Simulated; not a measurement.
# LiRh (P-6m2) in the unnamed code: a series of runs

The runs below take LiRh through relaxation of cell and atoms, with HSE06, B3LYP.

Program: the unnamed code. These are calculated values, not measurements. Logs are shortened: lines on timing, memory, paths and dates and some standing lists are left out, and cuts for length are marked.

## (1) The crystal as given

It takes space group P-6m2 (No. 187, hexagonal). The conventional cell has a = 2.652 Å, b = 2.652 Å, c = 4.327 Å, α = 90.00°, β = 90.00°, γ = 120.00°. Rh (site symmetry -6m2) is surrounded by 6 Li at 2.65 Å and 6 Rh at 2.65 Å. Li (site symmetry -6m2) is surrounded by 6 Rh at 2.65 Å and 6 Li at 2.65 Å.

The cell comes from a database or a generator and needn't be the stable form of this composition.

## (2) Relaxation of cell and atoms, HSE06

input.yaml

```yaml
crystal:
  lattice:
    - [2.6523004602, 0.0, 0.0]
    - [-1.3261502301, 2.296959577, 0.0]
    - [0.0, 0.0, 4.32660441]
  atoms:
    - { symbol: Rh, position: [0.6666666667, 0.3333333333, 0.0] }
    - { symbol: Li, position: [0.0, 0.0, 0.5] }
hamiltonian:
  xc: hse06
  pseudopotentials: { kind: paw }
kpoints:
  mp_grid: { grid: [6, 6, 3] }
scf:
  occupations: { method: fermi_dirac, width: 0.05 }
output:
  forces: true
  stress: true
  write_density: true
  write_potential: true
  elf: true
  volumetric_format: npy
relax:
  f_tol: 0.01
  max_steps: 40
  cell: { stress_tol: 0.05 }
```

Potentials or basis: unnamed-code PAW.

Run with:

```
$ dft run input.yaml --threads 2 --pin off --max-ram 5632MiB --backend cpu --events-out ev --progress --plain --runs-dir out
```

Log:

```text
Warning: RAYON_NUM_THREADS=2 ignored (pool sized by the plan → 2); use --threads N
Engine: dft, x86_64-unknown-linux-gnu
Pseudopotentials: kind: paw
Pseudopotential: Rh, paw, valence charge 17, recommended cutoff 420 eV (normal), Rh.paw
Pseudopotential: Li, paw, valence charge 3, recommended cutoff 420 eV (normal), Li.paw
Functional definition: HSE06
  parameter a = 0.25
  parameter omega = 0.11/bohr
  exchange = pbe_x - a*pbe_x_sr(omega) + a*exact_x_sr(omega)
  correlation = pbe_c
Crystal: 2 atoms, lattice volume = 26.359 Å³
Basis set: ecut = 420 eV, 537 PW (Γ), exchange–correlation on 36×36×60 points (8 copies of the dense FFT grid, shifted against one another)
Bands: 14, of which v1, the nominal top of the filled ones, is band 10 counted from 1 (9 counted from 0)
Symmetry: 12 space group operations
Space group: P-6m2 (ITA 187), of the structure as read, at distance tolerance 3.0e-5 Å
k-points: 14 of 108 (time reversal used)
Non-local potential: Rh, projectors of the file, l = 0: 3, l = 1: 2, l = 2: 2, l = 3: 1
Non-local potential: Li, projectors of the file, l = 0: 3, l = 1: 2, l = 2: 1
PAW form: soft (Blöchl's): semilocal exchange-correlation on the pseudo side does not see the compensation charge
PAW frozen core: Rh, regenerated for the run's functional, and the local potential with it (the file was generated under x = pbe(κ = 0.804, μ = 0.2195149727645171), c = pbe(β = 0.06672455060314922))
PAW one-centre angular grid: Rh, 590 points (default); XC on 64 Gauss nodes
PAW one-centre angular grid: Li, 110 points (default); XC on 96 Gauss nodes
Initial density: superposition of atomic densities (neutral atoms: chi_scale 0, normalization atom), corrected by the library's trained network
Initial wavefunctions: pseudopotential atomic-orbital guess
Functional: x = pbe(κ = 0.804, μ = 0.2195149727645171), c = pbe(β = 0.06672455060314922), warm-up for x = pbe(κ = 0.804, μ = 0.2195149727645171) + 0.25 (exact − pbe) at short range (hse, ω = 0.20786987370883472 Å⁻¹), c = pbe(β = 0.06672455060314922); HSE06 as pw.x's `hse` composes it (authors' and Libxc's form: `xc: wpbeh`)
SCF iter   1: F=—  HF=-6607.968326 eV  |F-HF|=—  |Δ(HF+E_count)|=         —  Δρ=1.44e-2  dr2=1.10e-2  ethr=1.77e-3  ⟨swp⟩=7.0  Hψ=827  notcnv=0
preconditioner: auto → none  [metal: Δε(μ)=0.035 eV  Ē_g=8.714 eV  σ=0.050 eV  W_gap=0.17  n_scr=2 (ndim 8)  ℏωp=22.9 eV  f_vac=0.000  D(μ)=1.69/eV (n_scr^D=22)  sad-step TF]
SCF iter   2: F=—  HF=-6607.966535 eV  |F-HF|=—  |Δ(HF+E_count)|=   1.79e-3  Δρ=7.37e-3  dr2=3.03e-3  ethr=5.48e-5  ⟨swp⟩=3.1  Hψ=403  notcnv=0  defer=6
iter 3 solved again at ethr=1.50e-7 eV; its pass at ethr=1.51e-5 eV (dr2=3.00e-5 eV) is discarded
SCF iter   3: F=—  HF=-6607.965637 eV  |F-HF|=—  |Δ(HF+E_count)|=   8.98e-4  Δρ=5.19e-4  dr2=2.57e-5  ethr=1.50e-7  ⟨swp⟩=4.0  Hψ=850  notcnv=0  defer=1
eigensolver tolerance schedule: the retry pair's looser diagonalisation over-reported the residual by 0.17 of it (diagonalisation noise at 0.17 of the residual, at the tolerance the schedule requests for it); recorded, not acted on — ethr = c·dr2/N_el stays at c = 1.0e-1
SCF iter   4: F=—  HF=-6607.965639 eV  |F-HF|=—  |Δ(HF+E_count)|=   2.22e-6  Δρ=1.96e-4  dr2=8.02e-6  ethr=1.28e-7  ⟨swp⟩=3.1  Hψ=473  notcnv=0  defer=1
SCF iter   5: F=—  HF=-6607.965638 eV  |F-HF|=—  |Δ(HF+E_count)|=   1.59e-6  Δρ=2.54e-5  dr2=5.73e-8  ethr=4.01e-8  ⟨swp⟩=3.1  Hψ=398  notcnv=0  defer=1
SCF iter   6: F=—  HF=-6607.965638 eV  |F-HF|=—  |Δ(HF+E_count)|=   9.82e-9  Δρ=3.50e-6  dr2=1.53e-9  ethr=2.87e-10  ⟨swp⟩=3.4  Hψ=491  notcnv=0  defer=1
SCF iter   7: F=—  HF=-6607.965638 eV  |F-HF|=—  |Δ(HF+E_count)|=  2.67e-10  Δρ=6.71e-7  dr2=4.35e-11  ethr=7.65e-12  ⟨swp⟩=3.1  Hψ=407  notcnv=0  defer=1
SCF iter   8: F=-6607.965638 eV  HF=-6607.965638 eV  |F-HF|=1.82e-12  |Δ(HF+E_count)|=  1.46e-11  Δρ=1.06e-7  dr2=7.45e-13  ethr=1.00e-12  ⟨swp⟩=3.2  Hψ=367  notcnv=0
SCF 1 converged in 8 iterations: F = -6607.965638 eV  dr2 = 7.45e-13
Initial density: handed on by an earlier stage of this run
Initial wavefunctions: those handed on with the density
[... 127 lines left out ...]
hybrid outer 2: dexx = +4.092e-10 eV, tail = 1.42e-11 eV, Δε = 7.66e-5 eV (about 1.85e-6 eV left of the loop's levels)
relax step   4: F+E_penalty+E_count = -6609.87282468 eV  Δ(F+E_penalty+E_count) = -5.446e-6 eV  max|allowed force component| = 1.561e-17 eV/Å  Δτ_max = 0.0000 Å  P = -0.001 GPa  Ω = 25.705 Å³  energy of the carried Pulay correction = +2.696e-4 eV  (9 SCF iters, accepted)
Exchange kernel: α = 0.2500, screened, ω = 0.2079 Å⁻¹, Wigner–Seitz truncation, v(0) = 1018.5476 eV·Å³, q-mesh 6×6×3, nearest image of the exchange supercell L = 12.83 Å, pair-density grid 12×12×20, without the augmentation charges, whose exchange is taken in its separable form by FFT convolution over the k-point mesh (sized by the pseudopotential files, 16×16×30 at the most), smooth part of the exact exchange by density-matrix convolution
Frozen-core exchange: fock
iter 1 solved again at ethr=1.08e-9 eV; its pass at ethr=1.00e-1 eV (dr2=2.16e-7 eV) is discarded
SCF iter   1: F=—  HF=-6609.872512 eV  |F-HF|=—  |Δ(HF+E_count)|=         —  Δρ=7.71e-5  dr2=2.63e-7  ethr=1.08e-9  ⟨swp⟩=12.5  Hψ=1250  notcnv=1
preconditioner: auto → none  [metal: Δε(μ)=0.046 eV  Ē_g=10.512 eV  σ=0.050 eV  W_gap=0.23  n_scr=2 (ndim 8)  ℏωp=23.2 eV  f_vac=0.000  D(μ)=1.57/eV (n_scr^D=22)]
SCF iter   2: F=—  HF=-6609.872512 eV  |F-HF|=—  |Δ(HF+E_count)|=   4.64e-8  Δρ=3.31e-5  dr2=7.35e-8  ethr=1.08e-9  ⟨swp⟩=3.9  Hψ=503  notcnv=0  defer=29
SCF iter   3: F=—  HF=-6609.872512 eV  |F-HF|=—  |Δ(HF+E_count)|=   3.09e-9  Δρ=1.39e-5  dr2=2.28e-8  ethr=3.62e-10  ⟨swp⟩=4.2  Hψ=466  notcnv=0  defer=21
iter 4 solved again at ethr=3.45e-12 eV; its pass at ethr=1.08e-10 eV (dr2=6.91e-10 eV) is discarded
SCF iter   4: F=—  HF=-6609.872512 eV  |F-HF|=—  |Δ(HF+E_count)|=   2.77e-9  Δρ=3.33e-6  dr2=6.86e-10  ethr=3.45e-12  ⟨swp⟩=2.5  Hψ=836  notcnv=0  defer=6
SCF iter   5: F=—  HF=-6609.872512 eV  |F-HF|=—  |Δ(HF+E_count)|=  6.57e-10  Δρ=1.13e-6  dr2=3.96e-10  ethr=3.37e-12  ⟨swp⟩=4.5  Hψ=511  notcnv=0  defer=8
SCF iter   6: F=-6609.872512 eV  HF=-6609.872512 eV  |F-HF|=3.37e-11  |Δ(HF+E_count)|=  7.82e-11  Δρ=1.65e-7  dr2=1.19e-11  ethr=1.93e-12  ⟨swp⟩=3.6  Hψ=412  notcnv=0  defer=6
SCF 13 converged in 6 iterations: F = -6609.872512 eV  dr2 = 1.19e-11
hybrid outer 1: dexx = +1.233e-7 eV, tail = 3.40e-10 eV
Exchange kernel: α = 0.2500, screened, ω = 0.2079 Å⁻¹, Wigner–Seitz truncation, v(0) = 1018.5476 eV·Å³, q-mesh 6×6×3, nearest image of the exchange supercell L = 12.83 Å, pair-density grid 12×12×20, without the augmentation charges, whose exchange is taken in its separable form by FFT convolution over the k-point mesh (sized by the pseudopotential files, 16×16×30 at the most), smooth part of the exact exchange by density-matrix convolution
Frozen-core exchange: fock
SCF iter   1: F=—  HF=-6609.872512 eV  |F-HF|=—  |Δ(HF+E_count)|=         —  Δρ=3.56e-7  dr2=8.02e-12  ethr=8.50e-12  ⟨swp⟩=10.6  Hψ=694  notcnv=0
SCF iter   2: F=-6609.872512 eV  HF=-6609.872512 eV  |F-HF|=0.00e0  |Δ(HF+E_count)|=  1.82e-12  Δρ=1.82e-7  dr2=1.97e-12  ethr=1.00e-12  ⟨swp⟩=2.3  Hψ=345  notcnv=0
SCF 14 converged in 2 iterations: F = -6609.872512 eV  dr2 = 1.97e-12
  Residual-converged pass: ⟨swp⟩=4.0  Hψ=541  notcnv=0  max |occ|·‖R‖ = 8.6e-9 eV (tolerance 1.0e-8 eV)  dr2=2.24e-12  dr2_onsite=2.45e-13  max |Δocc| = 3.9e-13
hybrid outer 2: dexx = +7.246e-12 eV, tail = 4.62e-12 eV, Δε = 1.41e-5 eV (about 1.65e-6 eV left of the loop's levels)
relax step   5: F+E_penalty+E_count = -6609.87251197 eV  Δ(F+E_penalty+E_count) = +3.127e-4 eV  max|allowed force component| = 1.735e-17 eV/Å  Δτ_max = 0.0000 Å  P = +0.002 GPa  Ω = 25.705 Å³  stress off target by 6.92e-3 GPa  SCF on the basis re-selected at this cell (its energy is not comparable with the rows above)  (8 SCF iters)
basis re-selected at this cell: Δ(F+E_penalty+E_count) = +3.127e-4 eV, ΔP = +0.003 GPa vs the last step (what re-selecting the basis moved, of the pressure what is left beyond the Pulay correction that the steps carried, after the strain that the cell walked since its last selection, with what the two solves' SCF thresholds leave and, on support functions, any second-order correction that the steps lacked; it is no measure of the basis error at this ecutwfc). This SCF's stress stands 6.92e-3 GPa from its target on what of the cell is left free (relax.cell.stress_tol is 5.00e-2 GPa) and its largest allowed force component is 1.73e-17 eV/Å (relax.f_tol is 1.00e-2 eV/Å): within both
hybrid SCF converged: 2 outer / 8 inner (+0 warm-up), last move |dexx| = 7.25e-12 eV, tail = 4.62e-12 eV
Stability not checked: this state was not tested for a lower state beside it, because the functional holds exact exchange (a hybrid, or Hartree-Fock), whose exchange loop this test does not read (fock_operator; see scf.lower_state_search)
Free energy (F): -6609.872512 eV
Frozen-core exchange: fock
Harris-Foulkes:  -6609.872512 eV  (|F-HF|=0.00e0)
Internal energy: -6609.861369 eV  (E = F + TS)
E sigma→0 (E₀):  -6609.866941 eV
Entropy (-TS):   -0.011143 eV (-5.571 meV/atom)
Fermi energy:    12.237236 eV
--- Per-component energies (eV) ---
  E_band       = -336.081144
  E_kinetic    = 597.555246
  E_local      = -2518.516947  (includes V_loc(G=0)·N_el)
  E_nonlocal   = 321.323504
  E_hartree    = 944.357594
  E_xc         = -186.084387
  E_vxc        = -231.979758  (∫ρ·V_xc dr)
  E_exx        = -73.559838  (= α·E_x^exact, valence–valence)
  E_paw        = -3583.368196  (= ΣΔE_a)
  E_vpaw       = -246.059638  (= ΣTr[D̂ρ^β])
  E_aug_tail   = 0.000907  (compensation charges beyond the density's cutoff)
  E_ewald      = -2111.050444
  E_core_change = -0.518807  (= ΣΔE_core)
  E_smearing   = -0.011143  (= −TS)
  E_closure    = -0.000000  (closes the sum)
  Σ components = -6609.872512   (vs F -6609.872512, Δ=0.00e0)
--- Forces (eV/Å), atoms counted from 1 ---
  atom   1  Rh     0.00000000    -0.00000000     0.00000000
  atom   2  Li    -0.00000000     0.00000000     0.00000000
  max |Σ_I F_I| component: 2.08e-17 eV/Å
--- Stress (GPa, compression-positive) ---
        0.006138       0.000000      -0.000000
        0.000000       0.006138      -0.000000
       -0.000000      -0.000000      -0.006920
  P = ⅓ Tr σ = 0.0018 GPa (0.018 kbar)
--- Band table (eV; the first three rows and the last of 14) ---
  k-point 0: bands = ["-70.1147", "-36.3197", "-36.3101", "-36.3101", "-36.1875", "5.7602", "7.9206", "9.8592", "9.8592", "12.5790", "12.5790", "13.6642", "21.2778"]
  k-point 1: bands = ["-70.1148", "-36.4214", "-36.3101", "-36.3101", "-36.0815", "5.9750", "8.6843", "9.8661", "9.8661", "11.4532", "12.5474", "12.5474", "24.3127"]
  k-point 2: bands = ["-70.0862", "-36.5239", "-36.3612", "-36.2907", "-36.1660", "6.8017", "8.3089", "9.4399", "10.3527", "10.8367", "12.2566", "16.3071", "21.2164"]
  k-point 13: bands = ["-69.9854", "-36.8815", "-36.8766", "-36.1966", "-36.1139", "8.9225", "9.1599", "9.4534", "9.6275", "10.9831", "17.3649", "18.6509", "21.2506"]
  guard bands above this table: 1 of the run's 14 bands, where the rule asks 2: the bands that hold charge and the lowest empty level above them stay in the table. The solve was not asked for them (output.publish_guard_bands: true or output.eigenvalues: true publishes all)
--- Relaxed structure (4 steps of the walk, 4 accepted, 1 SCFs on fresh bases) ---
  F+E_penalty+E_count = -6609.87251197 eV   max|allowed force component| = 1.735e-17 eV/Å   (the final SCF, on the basis selected at the relaxed cell)
  cell:  # Å, volume = 25.7051 Å³
    - [2.634658457369249, 4.577104746851059e-34, 0.0]
    - [-1.3173292286846245, 2.28168115437729, 0.0]
    - [0.0, 0.0, 4.276017577166106]
  atoms:
    - { symbol: Rh, position: [0.6666666666666666, 0.3333333333333334, 0.0] }
    - { symbol: Li, position: [-2.7755575615628914e-17, -8.384692371912159e-34, 0.5] }
```

It took 73 s on 2 threads of Intel Xeon at 2.50GHz (Skylake/Cascade Lake), shared host; peak memory 0.68 GiB.

What came out:

```yaml
Free_energy: -6609.8725 eV
Relaxed_volume: 12.85 Å³/atom
Relaxed_cell: a = 2.635 Å, b = 2.635 Å, c = 4.276 Å, α = 90.00°, β = 90.00°, γ = 120.00°
Space_group_after_relaxing_to_0.05_Å: P-6m2 (No. 187)
Energy_gained_by_relaxing: 2.9 meV/atom
Ionic_steps: 5
Pressure_after_relaxing: 0.0 GPa
Band_gap_on_the_k_mesh: none (metal or under the smearing width)
```

The path:
```tsv
step	energy change (eV)	largest force (eV/Å)	volume (Å³)
1	0.0000	0.0000	26.36
2	-0.0053	0.0000	25.53
3	-0.0061	0.0000	25.71
4	-0.0061	0.0000	25.71
5	-0.0058	0.0000	25.71
```

Final structure:
```
CELL_PARAMETERS angstrom
2.63466 0.00000 0.00000
-1.31733 2.28168 0.00000
0.00000 0.00000 4.27602
ATOMIC_POSITIONS crystal
Rh 0.66667 0.33333 0.00000
Li 0.00000 0.00000 0.50000
```

Levels at points of the mesh, in eV from the Fermi level:
| k point | band 7 | band 8 | band 9 | band 10 | band 11 | band 12 | band 13 |
| --- | --- | --- | --- | --- | --- | --- | --- |
| (0.00, 0.00, 0.00) | -4.32 | -2.38 | -2.38 | 0.34 | 0.34 | 1.43 | 9.04 |
| (0.00, -0.50, 0.00) | -4.28 | -2.42 | -0.80 | 2.06 | 2.19 | 6.05 | 9.45 |

Caveat: the k mesh is coarse (spacing up to 0.48 Å⁻¹), so the values aren't converged, least of all with exact exchange; the plane-wave basis is chosen anew once the cell has moved, so the energies of steps on either side of that aren't comparable; the PAW data sets come from PBE, with cores solved anew for the run's functional, which leaves a small shift of forces and pressure.

## (3) Relaxation of cell and atoms, B3LYP

Edit input.yaml of step 2 so:

```diff
@@ -9,3 +9,3 @@
 hamiltonian:
-  xc: hse06
+  xc: b3lyp
   pseudopotentials: { kind: paw }
@@ -18,6 +18,2 @@
   stress: true
-  write_density: true
-  write_potential: true
-  elf: true
-  volumetric_format: npy
 relax:
```

Potentials or basis: unnamed-code PAW.

Run with:

```
$ dft run input.yaml --threads 2 --pin off --max-ram 5632MiB --backend cpu --events-out ev --progress --plain --runs-dir out
```

It took 74 s on 2 threads of Intel Xeon at 2.50GHz (Skylake/Cascade Lake), shared host; peak memory 0.68 GiB.

Results (log left out):

* Free energy: -6620.4063 eV
* Relaxed volume: 13.30 Å³/atom
* Relaxed cell: a = 2.677 Å, b = 2.677 Å, c = 4.286 Å, α = 90.00°, β = 90.00°, γ = 120.00°
* Space group after relaxing (to 0.05 Å): P-6m2 (No. 187)
* Energy gained by relaxing: 3.1 meV/atom
* Ionic steps: 5
* Pressure after relaxing: 0.0 GPa
* Band gap on the k mesh: none (metal or under the smearing width)

The path:
```csv
step,energy change (eV),largest force (eV/Å),volume (Å³)
1,0.0000,0.0000,26.36
2,-0.0047,0.0000,26.78
3,-0.0061,0.0000,26.61
4,-0.0061,0.0000,26.59
5,-0.0062,0.0000,26.59
```

Final structure:
```yaml
crystal:
  lattice:
    - [2.67659, 0.00000, 0.00000]
    - [-1.33829, 2.31799, 0.00000]
    - [0.00000, 0.00000, 4.28632]
  atoms:
    - { symbol: Rh, position: [0.66667, 0.33333, 0.00000] }
    - { symbol: Li, position: [0.00000, 0.00000, 0.50000] }
```

Levels at points of the mesh, in eV from the Fermi level:
| k point | band 8 | band 9 | band 10 | band 11 | band 12 |
| --- | --- | --- | --- | --- | --- |
| (0.00, 0.00, 0.00) | -2.39 | -2.39 | 0.69 | 0.69 | 1.95 |
| (0.00, -0.50, 0.00) | -2.44 | -0.90 | 2.30 | 2.46 | 6.21 |

Caveat: the k mesh is coarse (spacing up to 0.48 Å⁻¹), so the values aren't converged, least of all with exact exchange; the plane-wave basis is chosen anew once the cell has moved, so the energies of steps on either side of that aren't comparable; the PAW data sets come from PBE, with cores solved anew for the run's functional, which leaves a small shift of forces and pressure.
